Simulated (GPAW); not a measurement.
# PrAs3 (Pm-3m) in GPAW: single point with PBE

Aim: the single point of PrAs3 with PBE.

Program: GPAW 26.7.0. These are calculated values, not measurements. Logs are shortened: lines on timing, memory, paths and dates and some standing lists are left out, and cuts for length are marked. The log counts tension as positive stress, the text compression.

## Step 1: The crystal as given

It takes space group Pm-3m (No. 221, cubic). The conventional cell has a = 4.469 Å, b = 4.469 Å, c = 4.469 Å, α = 90.00°, β = 90.00°, γ = 90.00°. Pr (site symmetry m-3m) has 12 As at 3.16 Å as nearest neighbours. As (site symmetry 4/mmm) has 4 Pr at 3.16 Å and 8 As at 3.16 Å as nearest neighbours.

The cell comes from a database or a generator and needn't be the stable form of this composition.

## Step 2: Single point, PBE, collinear spin, ferromagnetic start

run.py

```python
from ase.io import read
from gpaw import PW
from gpaw.dft import DFT

atoms = read('PrAs3.xyz')
atoms.set_initial_magnetic_moments([2.0, 0.0, 0.0, 0.0])

dft = DFT(atoms,
          mode=PW(800),
          xc='PBE',
          kpts={'size': (6, 6, 6), 'gamma': True},
          occupations={'name': 'fermi-dirac', 'width': 0.05},
          nbands=30,
          convergence={'density': 1e-05, 'energy': 1e-05},
          maxiter=150,
          txt='gpaw.txt')
print(f'Energy: {dft.calculate_energy():.6f} eV')
print('Forces (eV/A):')
print(dft.calculate_forces().round(4))
print('Stress (eV/A^3):', dft.calculate_stress().round(6))
print('Moments:', dft.magmoms()[1].round(3))
dft.write_gpw_file('gs.gpw')
```

PrAs3.xyz

```xyz
4
Lattice="4.4686140000 0.0000000000 0.0000000000 0.0000000000 4.4686140000 0.0000000000 0.0000000000 0.0000000000 4.4686140000" Properties=species:S:1:pos:R:3 pbc="T T T"
Pr     0.0000000000      0.0000000000      0.0000000000
As     2.2343070000      2.2343070000      0.0000000000
As     2.2343070000      0.0000000000      2.2343070000
As     0.0000000000      2.2343070000      2.2343070000
```

Potentials or basis: GPAW PAW data sets (gpaw-data 1.2.1), pw.

The run is started by

```bash
OMP_NUM_THREADS=1 python run.py
```

gpaw.txt:

```text
Diagonalizing LCAO Hamiltonian
Converting LCAO to pw mode
    .----------.
   /|          |
  / |          |
 *  |          |
 | As          |
 |  .--As------.
 | /    As    /
 |/          /
 Pr---------*

Atoms  # Å, Bohr magnetons
|   | symbol |        x |        y |        z |    initial magnetic moments |
|---|--------|----------|----------|----------|-----------------------------|
| 0 |     Pr | 0.000000 | 0.000000 | 0.000000 | ( 0.0000,  0.0000,  2.0000) |
| 1 |     As | 2.234307 | 2.234307 | 0.000000 | ( 0.0000,  0.0000,  0.0000) |
| 2 |     As | 2.234307 | 0.000000 | 2.234307 | ( 0.0000,  0.0000,  0.0000) |
| 3 |     As | 0.000000 | 2.234307 | 2.234307 | ( 0.0000,  0.0000,  0.0000) |

Unit cell  # Å
| periodic |        x |        y |        z |  lengths |    angles |
|----------|----------|----------|----------|----------|-----------|
|      yes | 4.468614 | 0.000000 | 0.000000 | 4.468614 | 90.000000 |
|      yes | 0.000000 | 4.468614 | 0.000000 | 4.468614 | 90.000000 |
|      yes | 0.000000 | 0.000000 | 4.468614 | 4.468614 | 90.000000 |

Number of symmetries: 48
Symmetry operations  # r_c * U_cc + t_c -> r_c
|    | kind |            matrix            |
|----|------|------------------------------|
|  0 |  E   |  1, 0, 0,  0, 1, 0,  0, 0, 1 |
|  1 |  σ   |  1, 0, 0,  0, 1, 0,  0, 0,-1 |
|  2 |  σ   |  1, 0, 0,  0, 0, 1,  0, 1, 0 |
|  3 |  C4  |  1, 0, 0,  0, 0, 1,  0,-1, 0 |
|  4 |  C4  |  1, 0, 0,  0, 0,-1,  0, 1, 0 |
|  5 |  σ   |  1, 0, 0,  0, 0,-1,  0,-1, 0 |
|  6 |  σ   |  1, 0, 0,  0,-1, 0,  0, 0, 1 |
|  7 |  C2  |  1, 0, 0,  0,-1, 0,  0, 0,-1 |
|  8 |  σ   |  0, 1, 0,  1, 0, 0,  0, 0, 1 |
|  9 |  C2  |  0, 1, 0,  1, 0, 0,  0, 0,-1 |
| 10 |  C3  |  0, 1, 0,  0, 0, 1,  1, 0, 0 |
| 11 |  S6  |  0, 1, 0,  0, 0, 1, -1, 0, 0 |
| 12 |  S6  |  0, 1, 0,  0, 0,-1,  1, 0, 0 |
| 13 |  C3  |  0, 1, 0,  0, 0,-1, -1, 0, 0 |
| 14 |  C4  |  0, 1, 0, -1, 0, 0,  0, 0, 1 |
| 15 |  S4  |  0, 1, 0, -1, 0, 0,  0, 0,-1 |
| 16 |  C3  |  0, 0, 1,  1, 0, 0,  0, 1, 0 |
| 17 |  S6  |  0, 0, 1,  1, 0, 0,  0,-1, 0 |
| 18 |  σ   |  0, 0, 1,  0, 1, 0,  1, 0, 0 |
| 19 |  C4  |  0, 0, 1,  0, 1, 0, -1, 0, 0 |
| 20 |  C2  |  0, 0, 1,  0,-1, 0,  1, 0, 0 |
| 21 |  S4  |  0, 0, 1,  0,-1, 0, -1, 0, 0 |
| 22 |  S6  |  0, 0, 1, -1, 0, 0,  0, 1, 0 |
| 23 |  C3  |  0, 0, 1, -1, 0, 0,  0,-1, 0 |
| 24 |  S6  |  0, 0,-1,  1, 0, 0,  0, 1, 0 |
| 25 |  C3  |  0, 0,-1,  1, 0, 0,  0,-1, 0 |
| 26 |  C4  |  0, 0,-1,  0, 1, 0,  1, 0, 0 |
| 27 |  σ   |  0, 0,-1,  0, 1, 0, -1, 0, 0 |
| 28 |  S4  |  0, 0,-1,  0,-1, 0,  1, 0, 0 |
| 29 |  C2  |  0, 0,-1,  0,-1, 0, -1, 0, 0 |
| 30 |  C3  |  0, 0,-1, -1, 0, 0,  0, 1, 0 |
| 31 |  S6  |  0, 0,-1, -1, 0, 0,  0,-1, 0 |
| 32 |  C4  |  0,-1, 0,  1, 0, 0,  0, 0, 1 |
| 33 |  S4  |  0,-1, 0,  1, 0, 0,  0, 0,-1 |
| 34 |  S6  |  0,-1, 0,  0, 0, 1,  1, 0, 0 |
| 35 |  C3  |  0,-1, 0,  0, 0, 1, -1, 0, 0 |
| 36 |  C3  |  0,-1, 0,  0, 0,-1,  1, 0, 0 |
| 37 |  S6  |  0,-1, 0,  0, 0,-1, -1, 0, 0 |
| 38 |  σ   |  0,-1, 0, -1, 0, 0,  0, 0, 1 |
| 39 |  C2  |  0,-1, 0, -1, 0, 0,  0, 0,-1 |
| 40 |  σ   | -1, 0, 0,  0, 1, 0,  0, 0, 1 |
| 41 |  C2  | -1, 0, 0,  0, 1, 0,  0, 0,-1 |
| 42 |  C2  | -1, 0, 0,  0, 0, 1,  0, 1, 0 |
| 43 |  S4  | -1, 0, 0,  0, 0, 1,  0,-1, 0 |
| 44 |  S4  | -1, 0, 0,  0, 0,-1,  0, 1, 0 |
| 45 |  C2  | -1, 0, 0,  0, 0,-1,  0,-1, 0 |
| 46 |  C2  | -1, 0, 0,  0,-1, 0,  0, 0, 1 |
| 47 |  i   | -1, 0, 0,  0,-1, 0,  0, 0,-1 |

BZ-sampling:
  Number of BZ points: 216
  Number of IBZ points: 20

  Monkhorst-Pack size: [6, 6, 6]
  Monkhorst-Pack shift: [0.08333333333333333, 0.08333333333333333, 0.08333333333333333]

K-points  # in reciprocal-cell coordinates
|     |                                coordinates |     weight |
|-----|--------------------------------------------|------------|
|   0 | (  0.00000000,   0.00000000,   0.00000000) | 0.00462963 |
|   1 | (  0.16666667,   0.00000000,   0.00000000) | 0.02777778 |
|   2 | (  0.16666667,   0.16666667,   0.00000000) | 0.05555556 |
|   3 | (  0.16666667,   0.16666667,   0.16666667) | 0.03703704 |
|   4 | (  0.33333333,   0.00000000,   0.00000000) | 0.02777778 |
|   5 | (  0.33333333,   0.16666667,   0.00000000) | 0.11111111 |
|   6 | (  0.33333333,   0.16666667,   0.16666667) | 0.11111111 |
|   7 | (  0.33333333,   0.33333333,   0.00000000) | 0.05555556 |
|   8 | (  0.33333333,   0.33333333,   0.16666667) | 0.11111111 |
|   9 | (  0.33333333,   0.33333333,   0.33333333) | 0.03703704 |
| ... |                                            |            |
|  19 | (  0.50000000,   0.50000000,   0.50000000) | 0.00462963 |

Plane wave coefficients: 4632
Cutoff: 800.0 eV

Spin-components: 2 (collinear spins)
Bands:           30
Projectors:      23
Spin-degeneracy: 1
Datatype:        complex128

Parallelization:
  kpt:    1
  domain: 1
  band:   1

Density:
  Valence electrons: 28.0
  Components: 2
  Grid points: [30 30 30]
  Charge: 0.0  # |e|

Potential:
  Grid points: [30 30 30]

species:
  Pr:
    name:    Praseodymium
    Z:       59.0
    valence: 13
    core:    46
    charge:  0.0  # [|e|]
    compensation charges:
      type: gauss
      rc: 0.35  # [Å]
      lmax: 2
    cutoffs:
      filter: 1.17  # [Å]
      core: 2.12  # [Å]
    projectors
    | kind |    occ | energy [eV] | rcut [Å] |
    |------|--------|-------------|----------|
    |   5s |  2.000 |     -39.028 |    1.164 |
    |   6s |  2.000 |      -3.462 |    1.164 |
    |   5p |  6.000 |     -21.474 |    1.164 |
    |   6p |  0.000 |      -1.245 |    1.164 |
    |   5d |  0.000 |      -2.024 |    1.164 |
    |   4f |  3.000 |      -1.247 |    1.164 |
    |    d |        |      25.188 |    1.164 |
    |    f |        |      25.964 |    1.164 |

    Using partial waves for Pr as LCAO basis

  As:
    name:    Arsenic
    Z:       33.0
    valence: 5
    core:    28
    charge:  0.0  # [|e|]
    compensation charges:
      type: gauss
      rc: 0.33  # [Å]
      lmax: 2
    cutoffs:
      filter: 1.87  # [Å]
      core: 2.96  # [Å]
    projectors
    | kind |    occ | energy [eV] | rcut [Å] |
    |------|--------|-------------|----------|
    |   4s |  2.000 |     -14.487 |    1.058 |
    |   4p |  3.000 |      -5.196 |    1.058 |
    |    s |        |      12.725 |    1.058 |
    |    p |        |      22.016 |    1.058 |
    |    d |        |       0.000 |    1.058 |

    Using partial waves for As as LCAO basis

Reference energy: -435868.467989  # eV

eigensolver:
  PPCG
  Converge bands: occupied
  niter=2

density mixing:
  MSR1-Mixer
  Pratt-step length: 0.05
  Maximum mixing coefficient: 0.75
  Old densities: 10
  SVD Regularization: 0.005
  Good broyden scale: 1.0
  Trust region scale: 1.0
  Backstep threshold: 4.0
  History deletion threshold: 6.0
  Fourier metric: weight=20.0, sigma=0.015

occupation numbers:
  Fermi-Dirac:
    width: 0.0500  # eV

poisson solver:
  ecut: 6400.0  # eV

xc functional:
  name: PBE with 2 nearest neighbor stencil

convergence criteria:
- Maximum integral of absolute [dens]ity change: 1e-05 electrons / valence electron
- Maximum [total energy] change in last 3 cyles: 1e-05 eV / valence electron
- Maximum integral of absolute [eigenst]ate change: 4e-08 eV^2 / valence electron
maximum number of iterations: 150

SCF iterations
|iter     | |      energy | eigst |  dens |  magmom |
|---------|-|-------------|-------|-------|---------|
|iter:   1| |  -31.885858 | +0.20 |       |  +2.0010|
|iter:   2| |  -26.428653 | -1.83 | -0.60 |  +1.9061|
|iter:   3| | -106.819596 | +0.88 | -0.66 |  +1.2023|
|iter:   4| |  -24.404232 | -0.38 | -0.04 |  +1.4225|
|iter:   5| |  -59.377284 | +0.46 | -0.75 |  +0.5421|
|iter:   6| |  -27.252035 | -1.11 | -0.08 |  +0.5192|
|iter:   7| |  -21.546030 | -1.00 | -0.36 |  +1.1867|
|iter:   8| |  -21.446852 | -2.67 | -1.31 |  +1.0895|
|iter:   9| |  -21.761689 | -2.69 | -1.38 |  +1.2170|
|iter:  10| |  -21.480490 | -2.18 | -1.15 |  +1.0912|
|iter:  11| |  -21.612906 | -2.52 | -1.21 |  +1.2873|
|iter:  12| |  -21.511820 | -2.61 | -1.32 |  +1.2757|
|iter:  13| |  -21.609875 | -3.02 | -1.41 |  +1.5076|
|iter:  14| |  -21.534080 | -3.13 | -1.34 |  +1.5666|
|iter:  15| |  -21.534470 | -4.13 | -1.69 |  +1.7141|
|iter:  16| |  -21.534136 | -5.52 | -2.57 |  +1.7495|
|iter:  17| |  -21.534147 | -6.09 | -2.91 |  +1.7800|
|iter:  18| |  -21.534137c| -7.65c| -3.50 |  +1.7833|
|iter:  19| |  -21.534129c| -8.33c| -3.95 |  +1.7856|
|iter:  20| |  -21.534132c| -8.37c| -4.36 |  +1.7861|
|iter:  21| |  -21.534133c| -8.80c| -4.87 |  +1.7863|
|iter:  22| |  -21.534133c| -9.14c| -5.67c|  +1.7863|
SCF steps: 22
Energy contributions relative to reference atoms: (reference = -435868.467989)

Energy contributions:
  Kinetic:         -43.302080
  Coulomb:          31.739333
  Zero:              2.265794
  External:          0.000000
  Xc:              -12.175921
  Entropy:          -0.122519
  Spinorbit:         0.000000
  ----------------------------
  Free energy:     -21.595393
  Extrapolated:    -21.534133

Forces  # eV/Ang
|        x |        y |       z |
|----------|----------|---------|
|  0.00000 |  0.00000 | 0.00000 |  # Pr   0
|  0.00000 | -0.00000 | 0.00000 |  # As   1
| -0.00000 | -0.00000 | 0.00000 |  # As   2
| -0.00000 |  0.00000 | 0.00000 |  # As   3

Stress tensor  # eV/Ang^3
|         x |         y |        z |
|-----------|-----------|----------|
|  0.029180 | -0.000000 | 0.000000 |
| -0.000000 |  0.029180 | 0.000000 |
|  0.000000 |  0.000000 | 0.029180 |

Total magnetic moment: (0.000000, 0.000000, 1.786330)

Local magnetic moments
|        x |        y |         z |
|----------|----------|-----------|
| 0.000000 | 0.000000 |  1.795902 |  # Pr   0
| 0.000000 | 0.000000 | -0.024140 |  # As   1
| 0.000000 | 0.000000 | -0.024140 |  # As   2
| 0.000000 | 0.000000 | -0.024140 |  # As   3

Writing to gs.gpw (mode='')

  __  _  _
 | _ |_)|_||  |
 |__||  | ||/\| - 26.7.0

Input parameters:
  mode=PW(ecut=800.0),
  convergence={'density': 1e-05, 'energy': 1e-05},
  kpts=MonkhorstPack(size=(6, 6, 6), gamma=True),
  maxiter=150,
  nbands=30,
  occupations=Occupations(name='fermi-dirac', width=0.05),
  xc=XC(name='PBE')
# Writing to gs.gpw (mode='')
```

Wall time 2.9 min (1 thread of Arm Neoverse V2, shared host); peak memory 0.33 GiB.

What came out:

* Free energy: -21.5954 eV
* Pressure: -4.7 GPa
* Band gap on the k mesh: none (metal or under the smearing width)
* Net moment: 1.79 μB per cell
* Site moments: Pr +1.80; As -0.02 μB

Caveat: one-centre terms of the f shell are cut off; the magnetic or orbital state may not be the lowest; spin-orbit coupling is left out, which moves the levels of the heavy elements; without U or exact exchange the f levels are misplaced, which can close gaps and shift moments and volumes.
